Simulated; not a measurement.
# WS2(101) (R3m bulk, slab 7 Å thick) with one adsorbed SiH3 in a 2 × 1 cell: what a tunnelling microscope would see, part 3 of 4

Aim: relax WS2(101) (R3m bulk, slab 7 Å thick) with one adsorbed SiH3 in a 2 × 1 cell, then simulate its STM images at several biases, and see how charge moves on adsorption.

DFT PBE, scalar-relativistic, plane waves, PAW. The steps go on from the part before.

## Step 4: Slab and adsorbate together, for the difference

input.yaml

```yaml
crystal:
  lattice:
    - [6.31600154, 0.0, 0.0]
    - [-1.57900038, 6.23038662, 0.0]
    - [0.0, 0.0, 26.714150568]
  atoms:
    - { symbol: S, position: [0.073579335, 0.29431733, 0.3369001001] }
    - { symbol: S, position: [0.573579335, 0.29431733, 0.3369001001] }
    - { symbol: S, position: [0.449322845, 0.79729139, 0.3540459462] }
    - { symbol: S, position: [0.949322845, 0.79729139, 0.3540459462] }
    - { symbol: W, position: [0.266057375, 0.06422949, 0.3793342971] }
    - { symbol: W, position: [0.766057375, 0.06422949, 0.3793342971] }
    - { symbol: S, position: [0.339636705, 0.35854682, 0.438175022] }
    - { symbol: S, position: [0.839636705, 0.35854682, 0.438175022] }
    - { symbol: S, position: [0.2192021091, 0.8683661629, 0.4578460671] }
    - { symbol: S, position: [0.7143534379, 0.8676548796, 0.4579890643] }
    - { symbol: W, position: [0.0336898887, 0.1386944589, 0.482725409] }
    - { symbol: W, position: [0.5353308223, 0.1408475002, 0.483639842] }
    - { symbol: S, position: [0.1077839712, 0.4386779992, 0.5414618434] }
    - { symbol: S, position: [0.6085198812, 0.4339439648, 0.5464683866] }
    - { symbol: S, position: [0.4803872633, 0.9399849105, 0.5631046264] }
    - { symbol: S, position: [0.9793163247, 0.9245675882, 0.5593085458] }
    - { symbol: W, position: [0.2850430453, 0.2051055288, 0.5822291752] }
    - { symbol: W, position: [0.8112605561, 0.203020165, 0.5828209223] }
    - { symbol: Si, position: [1.067049448, 1.1259889648, 0.6616151593] }
    - { symbol: H, position: [0.7933628736, 1.1037752031, 0.6474521293] }
    - { symbol: H, position: [-0.0020249849, 0.908347166, 0.6853768397] }
    - { symbol: H, position: [0.0836381394, 0.2846668972, 0.7037667] }
basis:
  ecutwfc: 600.0
  fft_grid_basis: typed
kpoints:
  mp_grid: { grid: [4, 4, 1] }
hamiltonian:
  xc: pbe
  pseudopotentials: { kind: paw }
scf:
  occupations: { method: gaussian, width: 0.05 }
output:
  forces: true
  eigenvalues: true
  populations: true
  write_density: true
  volumetric_format: npy
  bader: true
efield:
  axis: 3
  dipole_correction: true
  ramp_width: 0.04
magnetization:
  spin_polarized: true
checkpoint:
  read: start.run
  write: ck
  compress: false
  write_wavefunctions: false
  write_every: 100000
```

The run is started by

```sh
dft run input.yaml --threads 4 --pin off --max-ram 8847MiB --backend cpu --events-out ev --progress --plain --runs-dir out
```

The program printed:

```text
Warning: checkpoint.read: spin seed differs: saved b2e1ade5aba2…, current 1c28f3fdb875…; the loaded state replaces the seed-built initial guess (but the starting_ns of a DFT+U solve that opens without the state's occupation matrices), so the run may converge into the producing seed's basin, or, where the symmetry group that follows from this deck's starting moments and starting_ns does not hold the saved magnetisation, lose that magnetisation at its first build. Where atoms have moved since the state was saved, this difference can also decide whether moments are moved with them. A self-consistent run of this deck without the state starts from its starting moments and, under a DFT+U term, its starting_ns
Warning: RAYON_NUM_THREADS=4 ignored (pool sized by the plan → 4); use --threads N
band count auto-derived: 116 (N_el = 163.0; filled up to band 82; 104 by the electrons, moments and atoms)
Engine: dft, x86_64-unknown-linux-gnu
Pseudopotentials: kind: paw
Pseudopotential: S, paw, valence charge 6, recommended cutoff 420 eV (normal), S.paw
Pseudopotential: W, paw, valence charge 14, recommended cutoff 420 eV (normal), W.paw
Pseudopotential: Si, paw, valence charge 4, recommended cutoff 420 eV (normal), Si.paw
Pseudopotential: H, paw, valence charge 1, recommended cutoff 420 eV (normal), H.paw
Functional definition: PBE
  parameter kappa = 0.804
  parameter beta = 0.06672455060314922
  exchange = pbe_x(kappa = kappa, mu = beta*pi^2/3)
  correlation = pbe_c(beta = beta)
Crystal: 22 atoms, lattice volume = 1051.232 Å³
Basis set: ecut = 600 eV, 35077 PW (Γ), exchange–correlation on 108×108×432 points (8 copies of the dense FFT grid, shifted against one another)
Bands: 116, of which v1, the nominal top of the filled ones, is band 82 counted from 1 (81 counted from 0)
Symmetry: 1 space group operations
Space group: P1 (ITA 1), of the structure as read, at distance tolerance 1.0e-4 Å
k-points: 10 of 16 (time reversal used)
Non-local potential: S, projectors of the file, l = 0: 2, l = 1: 2, l = 2: 2
Non-local potential: W, projectors of the file, l = 0: 3, l = 1: 2, l = 2: 2, l = 3: 1
Non-local potential: Si, projectors of the file, l = 0: 2, l = 1: 2, l = 2: 2
Non-local potential: H, projectors of the file, l = 0: 2, l = 1: 1
PAW form: soft (Blöchl's): semilocal exchange-correlation on the pseudo side does not see the compensation charge
PAW one-centre angular grid: S, 110 points (default); XC on 64 Gauss nodes
PAW one-centre angular grid: W, 590 points (default); XC on 64 Gauss nodes
PAW one-centre angular grid: Si, 110 points (default); XC on 64 Gauss nodes
PAW one-centre angular grid: H, 110 points (default); XC on 64 Gauss nodes
Initial density: read from a saved state, or passed on in memory by an earlier SCF of this step, an earlier step, the calling program or the single point that the run made first
Initial wavefunctions: pseudopotential atomic-orbital guess
Functional: x = pbe(κ = 0.804, μ = 0.2195149727645171), c = pbe(β = 0.06672455060314922)
iter 1 solved again at ethr=9.60e-7 eV; its pass at ethr=3.10e-3 eV (dr2=1.57e-3 eV) is discarded
SCF iter   1: F=—  HF=-73824.628883 eV  |F-HF|=—  |Δ(HF+E_count)|=         —  Δρ=8.02e-7 (↑8.02e-7 ↓7.09e-7)  dr2=2.22e-8  dr2_m=2.84e-10  M=0.932 μB ∫|m|=1.126 μB  β_m=1.20  ethr=9.60e-7  p=0.333 e·Å  D=5.72e-2 V/Å  ΔV_dip=-1.53 eV  dr2_dipole=2.03e-10  V_vac-E_F(+/−)=4.66/6.19 eV  ⟨swp⟩=7.2  Hψ=18072  notcnv=0  defer=3
efield: sawtooth ramp at fractional position 0.9800 (handed on by an earlier solve), width 0.0400; the density the first Hamiltonian is built on has a dipole p = 0.333 e·Å; the dipole correction subtracts the counter field D = 5.72e-2 V/Å, which shifts the + side's vacuum level by -1.53 eV against the − side's; the planar-averaged density in the ramp window peaks in size at 9.3e-8 e/Å³
eigensolver tolerance schedule: the retry pair's looser diagonalisation over-reported the residual by 70649.36 of it (diagonalisation noise at an unbounded share of the residual, at the tolerance the schedule requests for it); recorded, not acted on — ethr = c·dr2/N_el stays at c = 1.0e-1
preconditioner: auto → LDOS  [metal: Δε(μ)=0.022 eV  Ē_g=8.931 eV  σ=0.050 eV  W_gap=0.24  n_scr=124 (ndim 8)  ℏωp=12.3 eV  f_vac=0.599  D(μ)=10.35/eV (n_scr^D=44)]
spin=Collinear: LDOS preconditioning applied to the charge; magnetization (m = ρ↑ − ρ↓) channel mixes plain (no charge-response kernel on spin).
SCF iter   2: F=—  HF=-73824.628512 eV  |F-HF|=—  |Δ(HF+E_count)|=   3.71e-4  Δρ=3.70e-7 (↑3.70e-7 ↓3.02e-7)  dr2=5.96e-9  dr2_m=2.92e-10  M=0.932 μB ∫|m|=1.126 μB  β_m=0.25  ethr=1.36e-11  p=0.333 e·Å  D=5.72e-2 V/Å  ΔV_dip=-1.53 eV  dr2_dipole=2.50e-10  V_vac-E_F(+/−)=4.66/6.19 eV  ⟨swp⟩=17.4  Hψ=15261  notcnv=0
density mixer auto → msr1: a metal under ldos (density of states about μ 0.83 of a free-electron gas's, 124 screened modes)
SCF iter   3: F=-73824.628512 eV  HF=-73824.628512 eV  |F-HF|=1.18e-9  |Δ(HF+E_count)|=  7.28e-10  Δρ=2.49e-7 (↑2.49e-7 ↓2.07e-7)  dr2=2.55e-9  dr2_m=1.05e-10  M=0.932 μB ∫|m|=1.126 μB  ethr=3.66e-12  p=0.333 e·Å  D=5.72e-2 V/Å  ΔV_dip=-1.53 eV  dr2_dipole=1.79e-10  V_vac-E_F(+/−)=4.66/6.19 eV  ⟨swp⟩=1.6  Hψ=4940  notcnv=0
SCF 1 converged in 3 iterations: F = -73824.628512 eV  dr2 = 2.55e-9
SCF converged after 3 iterations
Magnetization: 0.9322 μB (81.9661 up, 81.0339 down)
Absolute magnetization: 1.1294 μB (∫|ρ↑−ρ↓|, with the PAW one-centre terms)
Spin contamination: 0.0391 ħ² per cell (⟨S²⟩ above its minimum at these occupations)
Per-site moments (μB) at R_I (Å): [(0.08586635899601254, 0.9962795212285303), (0.09296628997489165, 0.9962795212285305), (0.08108413696061725, 0.9861780652389966), (0.07375675691378142, 0.9861780652389962), (-0.006252242885848198, 0.9861780652389966), (-0.005318530089065919, 0.9861780652389962), (0.0091262977336908, 0.9939074449898344), (0.008096023990556606, 0.9905425894048638), (0.009334763745537744, 0.9943338841180515), (0.007768460260640817, 0.994011217874243), (0.002469990586426805, 0.9905425894048638), (0.02887968646273362, 0.9939195542591728), (0.011423935044305271, 0.9690746947074871), (0.0013549422185490346, 0.9865182802368668), (0.007510537714226687, 0.9865532992685011), (0.01328575323203953, 0.9799873484650723), (0.05597085059154474, 0.9690746947074871), (0.047936948992869634, 0.7567189229249306), (0.000773729500533433, 0.6187817264224982), (0.0026092095014401896, 0.7180755792531556), (-0.0015184365809021271, 0.6187817264224982), (0.0003358909326456783, 0.6210286333127207)]
Free energy (F): -73824.628512 eV
Harris-Foulkes:  -73824.628512 eV  (|F-HF|=1.18e-9)
Internal energy: -73824.615571 eV  (E = F + TS)
E sigma→0 (E₀):  -73824.622042 eV
Entropy (-TS):   -0.012942 eV (-0.588 meV/atom)
Fermi energy:    -0.010974 eV
Dipole field:    D = 0.057257 V/Å  (p = 0.332633 e·Å, saw-weighted, corrected)
Work function:   Φ+ = 4.6627 eV   Φ− = 6.1922 eV
Levels:          The Fermi level and band energies are counted from a zero that moves with the ramp; work functions are not
--- Per-component energies (eV) ---
  E_band       = -2895.878649
  E_kinetic    = 4060.204308
  E_local      = -134300.998896  (includes V_loc(G=0)·N_el)
  E_nonlocal   = 376.774094
  E_hartree    = 65166.480214
  E_xc         = -2843.865132
  E_vxc        = -2556.367873  (∫ρ·V_xc dr)
  E_paw        = -59092.833505  (= ΣΔE_a)
  E_vpaw       = -814.658172  (= ΣTr[D̂ρ^β])
  E_aug_tail   = -0.000290  (compensation charges beyond the density's cutoff)
  E_efield     = 0.009523  (sawtooth field / dipole correction)
  E_vefield    = 6.212648  (∫n·V_field dr)
  E_ewald      = 52809.614114
  E_smearing   = -0.012942  (= −TS)
  E_closure    = -0.000000  (closes the sum)
  Σ components = -73824.628512   (vs F -73824.628512, Δ=0.00e0)
--- Forces (eV/Å), atoms counted from 1 ---
  atom   1  S      0.00774447    -0.73734195     0.01393436
  atom   2  S      0.00194242    -0.73641955     0.00523978
  atom   3  S     -0.01050173     0.42852809    -0.29153587
  atom   4  S     -0.01458712     0.40991015    -0.24332221
  atom   5  W     -0.03719000     0.28149217     0.09327814
  atom   6  W      0.03467822     0.25949277     0.12634232
  atom   7  S      0.07892993     0.02564638     0.18334578
  atom   8  S     -0.06872999     0.06998347     0.12113332
  atom   9  S      0.00210988     0.00312374    -0.00328457
  atom  10  S     -0.00529658     0.00466797    -0.00252029
  atom  11  W      0.00085590     0.00857503    -0.00222733
  atom  12  W      0.00508082    -0.01274548     0.00175069
  atom  13  S      0.00079004    -0.00900335    -0.00499688
  atom  14  S     -0.00080767    -0.00328769     0.00376525
  atom  15  S     -0.00157042     0.00685476    -0.00366923
  atom  16  S     -0.00227850     0.00918929     0.01028327
  atom  17  W      0.00712541    -0.00305707    -0.01816163
  atom  18  W      0.00343454    -0.00333227     0.00266770
  atom  19  Si    -0.00953680    -0.01454554     0.00228125
  atom  20  H      0.01323693     0.00481774     0.00754277
  atom  21  H      0.00084494     0.00883084     0.00238788
  atom  22  H     -0.00627827    -0.00138989    -0.00424784
  max |Σ_I F_I| component: 1.33e-5 eV/Å
--- Band table (eV; the first three rows and the last of 20) ---
  k-point 0 ↑: bands = ["-74.3540", "-74.2707", "-74.2482", "-74.2161", "-74.2112", "-74.2024", "-38.8049", "-38.7362", "-38.6962", "-38.6641", "-38.6165", "-38.6018", "-38.5520", "-38.5392", "-38.5297", "-38.4999", "-38.4737", "-38.4485", "-38.4398", "-38.4363", "-38.4068", "-38.3903", "-38.3524", "-38.2248", "-14.9264", "-14.0346", "-13.3444", "-13.1641", "-12.9994", "-12.9361", "-12.8946", "-12.7689", "-12.6043", "-11.7118", "-11.6631", "-11.5349", "-9.0392", "-6.9052", "-6.7280", "-6.3793", "-6.3087", "-5.7069", "-5.6626", "-5.3078", "-5.2403", "-5.2049", "-5.1016", "-5.0120", "-4.6621", "-4.5417", "-4.4703", "-4.2611", "-4.2064", "-3.9225", "-3.7991", "-3.6328", "-3.5681", "-3.4628", "-3.1108", "-3.0393", "-2.9301", "-2.8684", "-2.7836", "-2.6696", "-2.5173", "-2.3437", "-2.1706", "-2.0286", "-1.9297", "-1.9178", "-1.7866", "-1.5948", "-1.4000", "-1.3156", "-1.0081", "-0.9329", "-0.8344", "-0.7122", "-0.4186", "-0.2588", "-0.2110", "-0.1396", "0.1542", "0.5843", "0.6573", "1.7339", "2.0074", "2.1986", "2.4424", "2.5052", "2.5586", "2.6028", "2.7977", "2.9284", "3.0110", "3.0809", "3.1599", "3.2330", "3.3299", "3.6523", "3.7865", "3.8744", "3.8962", "4.1482", "4.3499", "4.3990", "4.4478", "4.9470", "4.9586", "5.0197", "5.1667", "5.3494", "5.6085", "5.7648", "5.9655", "6.0435"]
  k-point 1 ↑: bands = ["-74.3540", "-74.2707", "-74.2482", "-74.2161", "-74.2112", "-74.2024", "-38.8049", "-38.7362", "-38.6962", "-38.6641", "-38.6165", "-38.6018", "-38.5520", "-38.5392", "-38.5297", "-38.4999", "-38.4737", "-38.4485", "-38.4398", "-38.4363", "-38.4068", "-38.3903", "-38.3524", "-38.2248", "-14.8322", "-13.9582", "-13.4892", "-13.1681", "-13.0474", "-12.9574", "-12.9305", "-12.7184", "-12.6047", "-11.8402", "-11.6631", "-11.5350", "-9.0258", "-6.7274", "-6.5515", "-6.3882", "-6.1940", "-5.6389", "-5.4741", "-5.3276", "-5.2083", "-5.1988", "-5.0396", "-4.9635", "-4.6871", "-4.6009", "-4.4302", "-4.2272", "-4.1741", "-4.0080", "-3.8178", "-3.6824", "-3.6220", "-3.5344", "-3.0751", "-3.0034", "-2.9442", "-2.8743", "-2.7715", "-2.6785", "-2.5472", "-2.4808", "-2.3308", "-2.2099", "-2.1524", "-2.0503", "-1.9239", "-1.6203", "-1.5926", "-1.3246", "-1.2877", "-0.8912", "-0.7294", "-0.4406", "-0.3742", "-0.2763", "-0.2135", "-0.0920", "0.1406", "0.5770", "0.6718", "1.6611", "2.1693", "2.3582", "2.3960", "2.4568", "2.6122", "2.6766", "2.7947", "2.9119", "2.9413", "3.0930", "3.2166", "3.2735", "3.3350", "3.6484", "3.7522", "3.8672", "4.0257", "4.1893", "4.3328", "4.5131", "4.5828", "4.7468", "5.0479", "5.1493", "5.2798", "5.4821", "5.5649", "5.8240", "5.9448", "6.0620"]
  k-point 2 ↑: bands = ["-74.3540", "-74.2707", "-74.2482", "-74.2161", "-74.2112", "-74.2024", "-38.8049", "-38.7362", "-38.6962", "-38.6641", "-38.6165", "-38.6018", "-38.5520", "-38.5392", "-38.5297", "-38.4999", "-38.4737", "-38.4485", "-38.4398", "-38.4363", "-38.4068", "-38.3903", "-38.3524", "-38.2248", "-14.7127", "-13.8686", "-13.6573", "-13.1762", "-13.1401", "-12.9886", "-12.9349", "-12.6285", "-12.6043", "-11.9893", "-11.6632", "-11.5351", "-9.0140", "-6.7213", "-6.3809", "-6.2397", "-5.8952", "-5.6714", "-5.3623", "-5.3040", "-5.2416", "-5.0566", "-4.9850", "-4.8675", "-4.7374", "-4.5321", "-4.4849", "-4.2219", "-4.2030", "-4.0733", "-3.7933", "-3.7858", "-3.6333", "-3.4959", "-3.2742", "-3.0856", "-2.9628", "-2.9130", "-2.8799", "-2.7533", "-2.6539", "-2.4687", "-2.4545", "-2.3281", "-2.1464", "-2.0833", "-2.0486", "-1.9175", "-1.6473", "-1.2944", "-1.2573", "-0.9485", "-0.6759", "-0.4378", "-0.3637", "-0.2610", "-0.2218", "-0.0093", "0.1350", "0.5840", "0.6747", "1.5959", "2.3946", "2.4003", "2.4899", "2.5358", "2.5686", "2.6265", "2.6858", "2.8631", "2.9298", "3.1618", "3.2193", "3.2837", "3.3739", "3.3790", "3.7746", "4.0495", "4.1728", "4.3035", "4.4023", "4.6476", "4.7667", "4.8359", "4.9611", "5.0951", "5.4218", "5.6296", "5.8483", "5.9415", "6.1105", "6.2349"]
  k-point 9 ↓: bands = ["-74.3038", "-74.2681", "-74.2320", "-74.2112", "-74.2099", "-74.1811", "-38.7039", "-38.6589", "-38.6365", "-38.6187", "-38.6086", "-38.5777", "-38.5410", "-38.5265", "-38.5144", "-38.4769", "-38.4659", "-38.4593", "-38.4279", "-38.4239", "-38.4124", "-38.3455", "-38.3422", "-38.2925", "-14.1316", "-14.0103", "-13.4792", "-13.3653", "-13.3512", "-13.1657", "-12.8503", "-12.8409", "-12.0774", "-12.0748", "-11.6458", "-11.6404", "-9.0198", "-5.8637", "-5.7333", "-5.6155", "-5.6015", "-5.5270", "-5.4573", "-5.2996", "-5.1428", "-5.0498", "-4.9658", "-4.6379", "-4.4551", "-4.4245", "-4.4027", "-4.2093", "-4.1390", "-3.9286", "-3.9081", "-3.8241", "-3.7462", "-3.6272", "-3.6047", "-3.5674", "-3.5062", "-3.3335", "-3.2695", "-2.7712", "-2.7325", "-2.4954", "-2.3740", "-2.3063", "-2.2087", "-2.1004", "-2.0086", "-1.9914", "-1.5921", "-1.5793", "-1.2411", "-1.1987", "-0.7644", "-0.7409", "-0.5936", "-0.4444", "-0.4164", "-0.1433", "0.4164", "0.7459", "1.8108", "1.9230", "1.9501", "2.1954", "2.2096", "2.3103", "2.4191", "2.5451", "2.7170", "2.9203", "2.9894", "3.1288", "3.2277", "3.3373", "3.3532", "3.5168", "3.5616", "3.6988", "3.8816", "3.8983", "4.5728", "4.6488", "4.7703", "4.8621", "5.2967", "5.4232", "5.5658", "5.9918", "6.1649", "6.4190", "6.5411", "6.7095"]
--- Löwdin populations: 22 sites ---
  site symbol       q [e]    m [muB]
     0      S      6.1920     0.1327
     1      S      6.1903     0.1419
     2      S      6.1831     0.1245
     3      S      6.1839     0.1126
     4      W     13.3579    -0.0146
     5      W     13.3578    -0.0131
     6      S      6.0750     0.0098
     7      S      6.0745     0.0092
     8      S      6.0985     0.0121
     9      S      6.0988     0.0099
    10      W     13.5413     0.0044
    11      W     13.5372     0.0494
    12      S      6.0964     0.0223
    13      S      6.1812    -0.0072
    14      S      6.1265     0.0023
    15      S      6.0377     0.0247
    16      W     13.5445     0.1175
    17      W     13.5129     0.1545
    18     Si      3.8531     0.0189
    19      H      1.0985     0.0075
    20      H      1.0568    -0.0039
    21      H      1.0626    -0.0006
  spilling = 0.009446 (of n_electrons = 163.000000)
--- Bader charges: 22 sites ---
  site symbol  charge [e]  shift [e]    m [muB]
     0      S     -0.5661     0.0016     0.1258
     1      S     -0.5641     0.0016     0.1364
     2      S     -0.5762     0.0018     0.1203
     3      S     -0.5771     0.0018     0.1090
     4      W      1.5501     0.0050    -0.0074
     5      W      1.5487     0.0049    -0.0062
     6      S     -0.6603     0.0025     0.0147
     7      S     -0.6626     0.0025     0.0135
     8      S     -0.6728     0.0024     0.0142
     9      S     -0.6706     0.0024     0.0122
    10      W      1.3552     0.0047     0.0038
    11      W      1.3537     0.0045     0.0422
    12      S     -0.6954     0.0027     0.0130
    13      S     -0.7713     0.0023     0.0149
    14      S     -0.7215     0.0024     0.0157
    15      S     -0.6567     0.0028     0.0204
    16      W      1.0832     0.0046     0.1186
    17      W      1.2216     0.0042     0.1408
    18     Si      1.4977     0.0095     0.0176
    19      H     -0.5378     0.0035     0.0132
    20      H     -0.6344     0.0037    -0.0018
    21      H     -0.6433     0.0036     0.0014
  estimated error of the sums over rays = 8.1e-4 e
```

Wall time 2.1 min (4 threads of Intel Xeon 6975P-C (Granite Rapids), shared host); peak memory 5.8 GiB.

This gives work function 4.66 eV (top face), 6.19 eV (bottom face); dipole along +c 0.333 e·Å per cell.

(Continued in part 4 of 4.)
